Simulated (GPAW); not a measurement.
Nb2CN:

```
Nb N C
1.0
     1.58842    0.91707    5.18997
    -1.58842    0.91707    5.18997
     0.00000   -1.83414    5.18997
Nb N C
2 1 1
Direct
  0.25660 0.25660 0.25660
  0.74340 0.74340 0.74340
  0.50000 0.50000 0.50000
  0.00000 0.00000 0.00000
```

The cell comes from a database or a generator and needn't be the stable form of this composition.

Program: GPAW 26.7.0. Alike in all runs: no spin polarisation; cell as given; smearing fermi-dirac 0.05 eV.

Problem. Order these runs on this cell by their pressure, lowest first.
A. level LDA; potentials or basis the program's PAW data sets (release 1.2.1) made for this functional, pw; k mesh 8 × 8 × 8; cutoff (eV) 600; maxiter 120; convergence default
B. level LDA; potentials or basis the program's PAW data sets (release 1.2.1) made for this functional, pw; k mesh 7 × 7 × 7; cutoff (eV) 800; maxiter 150; band path GLB1,BZGX,QFP1Z,LP; band points 80
C. level PBEsol; potentials or basis PAW data sets generated in the run's folder for this functional, pw; k mesh 8 × 8 × 8; cutoff (eV) 600; maxiter 120; convergence default

Solution. A (-23.2 GPa), B (-20.3 GPa), C (-17.3 GPa).

Caveats: the cutoff is short for stress and forces, so pressures can be off by a GPa or more (some runs); so large a pressure means that the cell lies far from this level's equilibrium, or that cutoff or potentials fall short (some runs).

Not every run made on this cell is shown here.

Wall times with 4 atoms in the input: LDA single point, 1.8 min on one thread of Arm Neoverse V2; PBEsol single point, 2.1 min on one thread of Intel Xeon Platinum 8259CL (Skylake/Cascade Lake); LDA band structure, 5.6 min on one thread of Arm Neoverse V1. The times give a sense of scale, and aren't a controlled comparison. The hosts were shared with other jobs, which can slow a run.
